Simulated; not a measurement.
# Zr2BN under changes of volume

One of the cells (13.334 Å³/atom); the others are scaled copies at fixed shape and fractional positions:

```
Zr N B
1.0
     1.66778    0.96289    5.53544
    -1.66778    0.96289    5.53544
     0.00000   -1.92579    5.53544
Zr N B
2 1 1
Direct
  0.74754 0.74754 0.74754
  0.25246 0.25246 0.25246
  0.00000 0.00000 0.00000
  0.50000 0.50000 0.50000
```

The cell comes from a database or a generator and needn't be the stable form of this composition.

- Program: an electronic-structure code
- Functional: r2SCAN
- Potentials or basis: all-electron LAPW, scalar-relativistic
- Cutoff: 249 eV (chosen from the basis error)
- Basis error allowed: 0.002 eV/atom
- k mesh: 9 × 9 × 9
- Occupations: fermi-dirac, width 0.05 eV
- Spin: no spin polarisation

| volume (Å³/atom) | energy over the lowest point (meV/atom) | pressure (GPa) | largest force (eV/Å) |
| --- | --- | --- | --- |
| 12.534 | 34.24 | 14.5 | 0.101 |
| 12.801 | ? | ? | ? |
| 13.067 | 3.46 | 4.3 | 0.046 |
| 13.334 | 0.00 | -0.1 | 0.017 |
| 13.601 | 3.47 | -4.0 | 0.010 |
| 13.867 | 13.23 | -7.6 | 0.037 |
| 14.134 | 28.64 | -10.9 | 0.064 |

**Question.** What does the run at 12.801 Å³/atom give?

**Answer.** Energy over the lowest point 14.60 meV/atom; pressure 9.2 GPa; largest force 0.073 eV/Å.

Worked out: A Birch-Murnaghan fit of order 3 (a polynomial in V^(-2/3)) to the other rows has its minimum at 13.33 Å³/atom with B0 = V·E''(V) = 209 GPa and B' = 4.1 at fixed shape and positions, which overstates the stiffness. It gives 14.57 meV/atom at 12.801 Å³/atom, against the run's 14.60, and -dE/dV = 9.2 GPa, against 9.2.

Energies are extrapolated to zero smearing.

Run times: 7 timed runs behind this (r2SCAN single point; inputs of 4 atoms) took 29 to 31 s of wall time each (median 30 s), on 2 threads of Arm Neoverse V2. Launch command: `dft run input.yaml --threads 2 --pin off --max-ram 8192MiB --backend cpu --events-out ev --progress --plain --runs-dir out`. The hosts were shared with other jobs. The program was a development build.
